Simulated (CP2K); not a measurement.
# GaGe3 (Fm-3m) in CP2K: a series of runs

Runs on GaGe3. Level: LDA. Tasks: single point, equation of state.

All numbers are computed with CP2K 2026.2; they aren't measurements. Logs are shortened: lines on timing, memory, paths and dates and some standing lists are left out, and cuts for length are marked.

**1. Starting point**

Symmetry: Fm-3m, No. 225, cubic system. The conventional cell has a = 6.774 Å, b = 6.774 Å, c = 6.774 Å, α = 90.00°, β = 90.00°, γ = 90.00°. Around Ge (site symmetry m-3m) lie 8 Ge at 2.93 Å. Around Ge (site symmetry -43m) lie 4 Ge at 2.93 Å and 4 Ga at 2.93 Å. Ga (site symmetry m-3m) has 8 Ge at 2.93 Å as nearest neighbours.

The cell comes from a database or a generator and needn't be the stable form of this composition.

**2. Single point, LDA, 19.43 Å³/atom**

Input file gage3_eos.inp:

```
&GLOBAL
  PROJECT gage3_eos
  RUN_TYPE ENERGY_FORCE
  PRINT_LEVEL LOW
&END GLOBAL
&FORCE_EVAL
  METHOD QS
  STRESS_TENSOR ANALYTICAL
  &DFT
    BASIS_SET_FILE_NAME BASIS_MOLOPT_UZH
    POTENTIAL_FILE_NAME GTH_POTENTIALS
    &MGRID
      CUTOFF 450
      REL_CUTOFF 60
      NGRIDS 4
    &END MGRID
    &QS
      METHOD GPW
      EPS_DEFAULT 1.0E-10
    &END QS
    &KPOINTS
      SCHEME MONKHORST-PACK 7 7 7
      GAMMA_CENTERED T
      SYMMETRY T
      SYMMETRY_BACKEND SPGLIB
    &END KPOINTS
    &SCF
      SCF_GUESS ATOMIC
      EPS_SCF 1.0E-6
      MAX_SCF 100
      ADDED_MOS 14
      CHOLESKY OFF
      EPS_EIGVAL 1.0E-7
      &DIAGONALIZATION ON
        ALGORITHM STANDARD
      &END DIAGONALIZATION
      &MIXING ON
        METHOD BROYDEN_MIXING
        ALPHA 0.4
        BETA 1.5
        NBUFFER 8
      &END MIXING
      &SMEAR ON
        METHOD FERMI_DIRAC
        ELECTRONIC_TEMPERATURE [K] 580.226
      &END SMEAR
    &END SCF
    &XC
      &XC_FUNCTIONAL
        &LDA_X
        &END LDA_X
        &LDA_C_PW
        &END LDA_C_PW
      &END XC_FUNCTIONAL
    &END XC
    &PRINT
      &KPOINTS ON
      &END KPOINTS
      &MULLIKEN ON
      &END MULLIKEN
      &MO ON
        ENERGIES T
        OCCUPATION_NUMBERS T
        &EACH
          QS_SCF 0
        &END EACH
        ADD_LAST NUMERIC
      &END MO
    &END PRINT
  &END DFT
  &SUBSYS
    &CELL
      ABC 4.7901775094 4.7901775094 4.7901775094
      ALPHA_BETA_GAMMA 59.9999999999 60.0000000003 60.0000000001
      PERIODIC XYZ
    &END CELL
    &COORD
      Ge  4.7901775094 2.7656102746 1.9555817793
      Ge  7.1852662641 4.1484154118 2.9333726689
      Ge  2.3950887547 1.3828051373 0.9777908896
      Ga  0.0000000000 0.0000000000 0.0000000000
    &END COORD
    &KIND Ge
      BASIS_SET TZVP-MOLOPT-PBE-GTH-q4
      POTENTIAL GTH-PADE-q4
    &END KIND
    &KIND Ga
      BASIS_SET TZVP-MOLOPT-PBE-GTH-q13
      POTENTIAL GTH-PADE-q13
    &END KIND
    &PRINT
      &ATOMIC_COORDINATES ON
      &END ATOMIC_COORDINATES
      &CELL ON
      &END CELL
    &END PRINT
  &END SUBSYS
  &PRINT
    &FORCES ON
    &END FORCES
    &STRESS_TENSOR ON
    &END STRESS_TENSOR
  &END PRINT
&END FORCE_EVAL
```

Potentials or basis: GTH_POTENTIALS Ge GTH-PADE-q4, Ga GTH-PADE-q13; TZVP-MOLOPT-PBE-GTH basis.

Started as:

```bash
$ OMP_NUM_THREADS=1 mpirun -n 3 cp2k.psmp -i gage3_eos.inp -o gage3_eos.out
```

gage3_eos.out:

```text

 CP2K| version string:                                       CP2K version 2026.2
 CP2K| Input file name                                             gage3_eos.inp

 GLOBAL| Force Environment number                                              1
 GLOBAL| Basis set file name                                    BASIS_MOLOPT_UZH
 GLOBAL| Potential file name                                      GTH_POTENTIALS
 GLOBAL| MM Potential file name                                     MM_POTENTIAL
 GLOBAL| Coordinate file name                                      __STD_INPUT__
 GLOBAL| Method name                                                        CP2K
 GLOBAL| Project name                                                  gage3_eos
 GLOBAL| Run type                                                   ENERGY_FORCE
 GLOBAL| FFT library                                                       FFTW3
 GLOBAL| Diagonalization library                                       ScaLAPACK
 GLOBAL| Cholesky decomposition library                                ScaLAPACK
 GLOBAL| DGEMM library                                                      BLAS
 GLOBAL| Direct generalized diagonalization requested                          F
 GLOBAL| Matrix multiplication library                                 ScaLAPACK
 GLOBAL| Global print level                                                  LOW
 GLOBAL| Total number of message passing processes                             3
 GLOBAL| Number of threads for this process                                    1
 GLOBAL| CPU model name                                                  UNKNOWN

 CELL| Volume [angstrom^3]:                                            77.721258
 CELL| Vector a [angstrom]:       4.790     0.000     0.000   |a| =     4.790178
 CELL| Vector b [angstrom]:       2.395     4.148     0.000   |b| =     4.790178
 CELL| Vector c [angstrom]:       2.395     1.383     3.911   |c| =     4.790178
 CELL| Angle (b,c), alpha [degree]:                                    60.000000
 CELL| Angle (a,c), beta  [degree]:                                    60.000000
 CELL| Angle (a,b), gamma [degree]:                                    60.000000
 CELL| Numerically orthorhombic:                                              NO
 CELL| Periodicity                                                           XYZ

 CELL_REF| Volume [angstrom^3]:                                        77.721258
 CELL_REF| Vector a [angstrom     4.790     0.000     0.000   |a| =     4.790178
 CELL_REF| Vector b [angstrom     2.395     4.148     0.000   |b| =     4.790178
 CELL_REF| Vector c [angstrom     2.395     1.383     3.911   |c| =     4.790178
 CELL_REF| Angle (b,c), alpha [degree]:                                60.000000
 CELL_REF| Angle (a,c), beta  [degree]:                                60.000000
 CELL_REF| Angle (a,b), gamma [degree]:                                60.000000
 CELL_REF| Numerically orthorhombic:                                          NO
 CELL_REF| Periodicity                                                       XYZ
[... 9 lines left out ...]
 TOTAL NUMBERS AND MAXIMUM NUMBERS

  Total number of            - Atomic kinds:                                   2
                             - Atoms:                                          4
                             - Shell sets:                                     4
                             - Shells:                                        31
                             - Primitive Cartesian functions:                 18
                             - Cartesian basis functions:                     94
                             - Spherical basis functions:                     85

  Maximum angular momentum of the orbital basis functions:                     3

 MODULE QUICKSTEP: ATOMIC COORDINATES IN ANGSTROM

   Atom Kind Element         X             Y             Z       Z(eff)     Mass
      1    1 Ge   32      4.790178      2.765610      1.955582   4.0000  72.6400
[... 31 lines left out ...]
  Core Hamiltonian energy:                                     34.47305057974228
  Hartree energy:                                              14.76356743342406
  Exchange-correlation energy:                                -13.33641575760207
  Electronic entropic energy:                                  -0.00036838567777
  Fermi energy:                                                 0.19949793688648

  Total energy:                                               -86.46917671217879
  Total energy (extrapolated to T->0):                        -86.46899251933991

 MO| EIGENVALUES AND OCCUPATION NUMBERS FOR K POINT 1
 MO|
 MO|  Index      Eigenvalue [a.u.]        Eigenvalue [eV]             Occupation
 MO|      1              -0.337733              -9.190176               2.000000
 MO|      2              -0.337198              -9.175614               2.000000
 MO|      3              -0.337198              -9.175614               2.000000
 MO|      4              -0.336438              -9.154945               2.000000
 MO|      5              -0.336438              -9.154945               2.000000
 MO|      6              -0.196169              -5.338043               2.000000
[... 19 lines left out ...]
 MO|     26               0.734736              19.993179               0.000000
 MO|     27               0.742528              20.205223               0.000000
 MO| Sum:                                                              26.000001
 MO| E(Fermi):            0.199498 a.u.          5.428615 eV
 MO| Band gap:            0.094473 a.u.          2.570744 eV

 MO| EIGENVALUES AND OCCUPATION NUMBERS FOR K POINT 2
 MO|
 MO|  Index      Eigenvalue [a.u.]        Eigenvalue [eV]             Occupation
 MO|      1              -0.337672              -9.188514               2.000000
 MO|      2              -0.337240              -9.176763               2.000000
 MO|      3              -0.337145              -9.174192               2.000000
 MO|      4              -0.336549              -9.157976               2.000000
 MO|      5              -0.336401              -9.153939               2.000000
 MO|      6              -0.202336              -5.505834               2.000000
[... 415 lines left out ...]
 MO|     26               0.736812              20.049675               0.000000
 MO|     27               0.836338              22.757924               0.000000
 MO| Sum:                                                              28.000000
 MO| E(Fermi):            0.199498 a.u.          5.428615 eV

 [... the levels of further k-points ...]

 !-----------------------------------------------------------------------------!
                     Mulliken Population Analysis

 #  Atom  Element  Kind  Atomic population                           Net charge
       1     Ge       1          4.078404                             -0.078404
       2     Ge       1          4.234679                             -0.234679
       3     Ge       1          4.234691                             -0.234691
       4     Ga       2         12.452226                              0.547774
 # Total charge                             25.000000                  0.000000

 !-----------------------------------------------------------------------------!

 ENERGY| Total FORCE_EVAL ( QS ) energy [hartree]            -86.469178566551321

 FORCES| Atomic forces [hartree/bohr]
 FORCES|   Atom     x               y               z               |f|
 FORCES|      1 -1.04346119E-09  8.33218361E-09 -1.72175281E-08   1.91561313E-08
 FORCES|      2 -3.38631335E-09 -8.08719338E-09 -8.59085514E-09   1.22748771E-08
 FORCES|      3  5.29252015E-09  2.28330138E-08  9.96005561E-09   2.54668412E-08
 FORCES|      4 -8.62740298E-10 -2.30779407E-08  1.58482540E-08   2.80089775E-08
 FORCES| Sum     5.31533289E-15  6.34165967E-14 -7.36327158E-14
 FORCES| Total atomic force                                       9.73226301E-14

 STRESS| Analytical stress tensor [bar]
 STRESS|                        x                   y                   z
 STRESS|      x       -5.35676185334E+04   2.27628279664E-01   1.17055820186E-01
 STRESS|      y        2.27628279664E-01  -5.35667625076E+04   1.12837780530E-02
 STRESS|      z        1.17055820186E-01   1.12837780530E-02  -5.35668661121E+04
 STRESS| 1/3 Trace                                            -5.35670823844E+04
 STRESS| Determinant                                          -1.53707117208E+14

 STRESS| Eigenvectors and eigenvalues of the analytical stress tensor [bar]
 STRESS|                        1                   2                   3
 STRESS| Eigenvalues  -5.35676902361E+04  -5.35668609599E+04  -5.35666959570E+04
 STRESS|      x           0.962868162035      0.068099142696      0.261242051178
 STRESS|      y          -0.234625814926     -0.267605094174      0.934525676770
 STRESS|      z          -0.133550101123      0.961119149916      0.241690608328
```

Wall time 16 s (3 MPI ranks of Arm Neoverse V2, shared host).

Results:

- Free energy: -2352.9460 eV
- Pressure: -5.4 GPa
- Band gap on the k mesh: none (metal or under the smearing width)
- Mulliken charges: Ge -0.08, -0.23; Ga +0.55 e

Caveat: Mulliken charges move with the basis; the basis of atomic orbitals isn't converged, which shifts pressures, moduli and gaps.

**3. Single point, LDA, 19.04 Å³/atom (volume scaled by 0.98)**

gage3_eos.inp: that of step 2 with these lines changed.

```diff
@@ -11,2 +11,3 @@
     POTENTIAL_FILE_NAME GTH_POTENTIALS
+    WFN_RESTART_FILE_NAME previous-RESTART.kp
     &MGRID
@@ -27,3 +28,3 @@
     &SCF
-      SCF_GUESS ATOMIC
+      SCF_GUESS RESTART
       EPS_SCF 1.0E-6
@@ -72,4 +73,4 @@
     &CELL
-      ABC 4.7901775094 4.7901775094 4.7901775094
-      ALPHA_BETA_GAMMA 59.9999999999 60.0000000003 60.0000000001
+      ABC 4.7580276984 4.7580276984 4.7580276984
+      ALPHA_BETA_GAMMA 59.9999999993 60.0000000001 59.9999999999
       PERIODIC XYZ
@@ -77,5 +78,5 @@
     &COORD
-      Ge  4.7901775094 2.7656102746 1.9555817793
-      Ge  7.1852662641 4.1484154118 2.9333726689
-      Ge  2.3950887547 1.3828051373 0.9777908896
+      Ge  4.7580276984 2.7470485725 1.9424566738
+      Ge  7.1370415476 4.1205728588 2.9136850108
+      Ge  2.3790138492 1.3735242862 0.9712283369
       Ga  0.0000000000 0.0000000000 0.0000000000
```

Potentials or basis: GTH_POTENTIALS Ge GTH-PADE-q4, Ga GTH-PADE-q13; TZVP-MOLOPT-PBE-GTH basis.

Started as:

```bash
$ OMP_NUM_THREADS=1 mpirun -n 3 cp2k.psmp -i gage3_eos.inp -o gage3_eos.out
```

Run time: 22 s. Hardware: 3 MPI ranks of Arm Neoverse V2, shared host.

The run converged. Its results:

```yaml
Free_energy: -2352.9929 eV
Pressure: -4.3 GPa
Band_gap_on_the_k_mesh: none (metal or under the smearing width)
Mulliken_charges: Ge -0.08, -0.24; Ga +0.57 e
```

Caveat: Mulliken charges move with the basis; the basis of atomic orbitals isn't converged, which shifts pressures, moduli and gaps.

**4. Single point, LDA, 19.82 Å³/atom (volume scaled by 1.02)**

gage3_eos.inp: that of step 3 with these lines changed.

```diff
@@ -73,4 +73,4 @@
     &CELL
-      ABC 4.7580276984 4.7580276984 4.7580276984
-      ALPHA_BETA_GAMMA 59.9999999993 60.0000000001 59.9999999999
+      ABC 4.8219014638 4.8219014638 4.8219014638
+      ALPHA_BETA_GAMMA 59.9999999999 60.0000000003 60.0000000000
       PERIODIC XYZ
@@ -78,5 +78,5 @@
     &COORD
-      Ge  4.7580276984 2.7470485725 1.9424566738
-      Ge  7.1370415476 4.1205728588 2.9136850108
-      Ge  2.3790138492 1.3735242862 0.9712283369
+      Ge  4.8219014638 2.7839261082 1.9685330294
+      Ge  7.2328521957 4.1758891622 2.9527995441
+      Ge  2.4109507319 1.3919630541 0.9842665147
       Ga  0.0000000000 0.0000000000 0.0000000000
```

Started as:

```bash
$ OMP_NUM_THREADS=1 mpirun -n 3 cp2k.psmp -i gage3_eos.inp -o gage3_eos.out
```

Run time: 14 s. Hardware: 3 MPI ranks of Arm Neoverse V2, shared host.

The run converged. Its results:

* Free energy: -2352.8894 eV
* Pressure: -6.3 GPa
* Band gap on the k mesh: none (metal or under the smearing width)
* Mulliken charges: Ge -0.08, -0.23; Ga +0.53 e

Caveat: Mulliken charges move with the basis; the basis of atomic orbitals isn't converged, which shifts pressures, moduli and gaps.

**5. Single point, LDA, 18.65 Å³/atom (volume scaled by 0.96)**

gage3_eos.inp: that of step 4 with these lines changed.

```diff
@@ -73,4 +73,4 @@
     &CELL
-      ABC 4.8219014638 4.8219014638 4.8219014638
-      ALPHA_BETA_GAMMA 59.9999999999 60.0000000003 60.0000000000
+      ABC 4.7254374447 4.7254374448 4.7254374448
+      ALPHA_BETA_GAMMA 60.0000000002 60.0000000002 60.0000000001
       PERIODIC XYZ
@@ -78,5 +78,5 @@
     &COORD
-      Ge  4.8219014638 2.7839261082 1.9685330294
-      Ge  7.2328521957 4.1758891622 2.9527995441
-      Ge  2.4109507319 1.3919630541 0.9842665147
+      Ge  4.7254374447 2.7282325808 1.9291517585
+      Ge  7.0881561671 4.0923488712 2.8937276378
+      Ge  2.3627187224 1.3641162904 0.9645758793
       Ga  0.0000000000 0.0000000000 0.0000000000
```

Started as:

```bash
$ OMP_NUM_THREADS=1 mpirun -n 3 cp2k.psmp -i gage3_eos.inp -o gage3_eos.out
```

Wall time 24 s (3 MPI ranks of Arm Neoverse V2, shared host).

It converged, with:

```
Free energy            : -2353.0286 eV
Pressure               : -3.1 GPa
Band gap on the k mesh : none (metal or under the smearing width)
Mulliken charges       : Ge -0.08, -0.25; Ga +0.59 e
```

Caveat: Mulliken charges move with the basis; the basis of atomic orbitals isn't converged, which shifts pressures, moduli and gaps.

**6. Single point, LDA, 20.21 Å³/atom (volume scaled by 1.04)**

gage3_eos.inp: that of step 5 with these lines changed.

```diff
@@ -73,4 +73,4 @@
     &CELL
-      ABC 4.7254374447 4.7254374448 4.7254374448
-      ALPHA_BETA_GAMMA 60.0000000002 60.0000000002 60.0000000001
+      ABC 4.8532133896 4.8532133896 4.8532133897
+      ALPHA_BETA_GAMMA 60.0000000001 60.0000000005 60.0000000001
       PERIODIC XYZ
@@ -78,5 +78,5 @@
     &COORD
-      Ge  4.7254374447 2.7282325808 1.9291517585
-      Ge  7.0881561671 4.0923488712 2.8937276378
-      Ge  2.3627187224 1.3641162904 0.9645758793
+      Ge  4.8532133896 2.8020040569 1.9813160696
+      Ge  7.2798200844 4.2030060854 2.9719741044
+      Ge  2.4266066948 1.4010020285 0.9906580348
       Ga  0.0000000000 0.0000000000 0.0000000000
```

Potentials or basis: GTH_POTENTIALS Ge GTH-PADE-q4, Ga GTH-PADE-q13; TZVP-MOLOPT-PBE-GTH basis.

Started as:

```bash
$ OMP_NUM_THREADS=1 mpirun -n 3 cp2k.psmp -i gage3_eos.inp -o gage3_eos.out
```

Run time: 21 s. Hardware: 3 MPI ranks of Arm Neoverse V2, shared host.

Results (log left out):

| Item | Value |
| --- | --- |
| Free energy | -2352.8241 eV |
| Pressure | -7.1 GPa |
| Band gap on the k mesh | none (metal or under the smearing width) |
| Mulliken charges | Ge -0.08, -0.22; Ga +0.52 e |

Caveat: Mulliken charges move with the basis; the basis of atomic orbitals isn't converged, which shifts pressures, moduli and gaps.

**7. Single point, LDA, 18.26 Å³/atom (volume scaled by 0.94)**

gage3_eos.inp: that of step 6 with these lines changed.

```diff
@@ -73,4 +73,4 @@
     &CELL
-      ABC 4.8532133896 4.8532133896 4.8532133897
-      ALPHA_BETA_GAMMA 60.0000000001 60.0000000005 60.0000000001
+      ABC 4.6923913465 4.6923913465 4.6923913465
+      ALPHA_BETA_GAMMA 59.9999999997 60.0000000007 60.0000000007
       PERIODIC XYZ
@@ -78,5 +78,5 @@
     &COORD
-      Ge  4.8532133896 2.8020040569 1.9813160696
-      Ge  7.2798200844 4.2030060854 2.9719741044
-      Ge  2.4266066948 1.4010020285 0.9906580348
+      Ge  4.6923913465 2.7091534071 1.9156607454
+      Ge  7.0385870197 4.0637301106 2.8734911181
+      Ge  2.3461956732 1.3545767036 0.9578303727
       Ga  0.0000000000 0.0000000000 0.0000000000
```

Started as:

```bash
$ OMP_NUM_THREADS=1 mpirun -n 3 cp2k.psmp -i gage3_eos.inp -o gage3_eos.out
```

Wall time 22 s (3 MPI ranks of Arm Neoverse V2, shared host).

The run converged. Its results:

```yaml
Free_energy: -2353.0517 eV
Pressure: -1.7 GPa
Band_gap_on_the_k_mesh: none (metal or under the smearing width)
Mulliken_charges: Ge -0.08, -0.26; Ga +0.61 e
```

Caveat: Mulliken charges move with the basis; the basis of atomic orbitals isn't converged, which shifts pressures, moduli and gaps.

**8. Single point, LDA, 20.60 Å³/atom (volume scaled by 1.06)**

gage3_eos.inp: that of step 7 with these lines changed.

```diff
@@ -73,4 +73,4 @@
     &CELL
-      ABC 4.6923913465 4.6923913465 4.6923913465
-      ALPHA_BETA_GAMMA 59.9999999997 60.0000000007 60.0000000007
+      ABC 4.8841264103 4.8841264103 4.8841264103
+      ALPHA_BETA_GAMMA 59.9999999999 60.0000000004 60.0000000004
       PERIODIC XYZ
@@ -78,5 +78,5 @@
     &COORD
-      Ge  4.6923913465 2.7091534071 1.9156607454
-      Ge  7.0385870197 4.0637301106 2.8734911181
-      Ge  2.3461956732 1.3545767036 0.9578303727
+      Ge  4.8841264103 2.8198516977 1.9939362574
+      Ge  7.3261896154 4.2297775466 2.9909043861
+      Ge  2.4420632051 1.4099258489 0.9969681287
       Ga  0.0000000000 0.0000000000 0.0000000000
```

Started as:

```bash
$ OMP_NUM_THREADS=1 mpirun -n 3 cp2k.psmp -i gage3_eos.inp -o gage3_eos.out
```

It took 21 s on 3 MPI ranks of Arm Neoverse V2, shared host.

Results (log left out):

* Free energy: -2352.7512 eV
* Pressure: -7.9 GPa
* Band gap on the k mesh: none (metal or under the smearing width)
* Mulliken charges: Ge -0.08, -0.21; Ga +0.50 e

Caveat: Mulliken charges move with the basis; the basis of atomic orbitals isn't converged, which shifts pressures, moduli and gaps.

**9. Equation of state, LDA**

Potentials or basis: GTH_POTENTIALS Ge GTH-PADE-q4, Ga GTH-PADE-q13; TZVP-MOLOPT-PBE-GTH basis.

No new run: the results of the series are fitted here.

Results:

```yaml
Equilibrium_volume: "17.85 Å³/atom (rough: see the caveat)"
Bulk_modulus: 78 GPa (rough)
```

Energy against volume, from the lowest point:
| volume (Å³/atom) | energy (meV/atom) |
| --- | --- |
| 18.264 | 0.00 |
| 18.653 | 5.76 |
| 19.042 | 14.71 |
| 19.430 | 26.42 |
| 19.819 | 40.59 |
| 20.208 | 56.91 |
| 20.596 | 75.13 |

Caveat: the minimum lies near or beyond the end of the volumes run; the basis of atomic orbitals isn't converged, which shifts pressures, moduli and gaps.
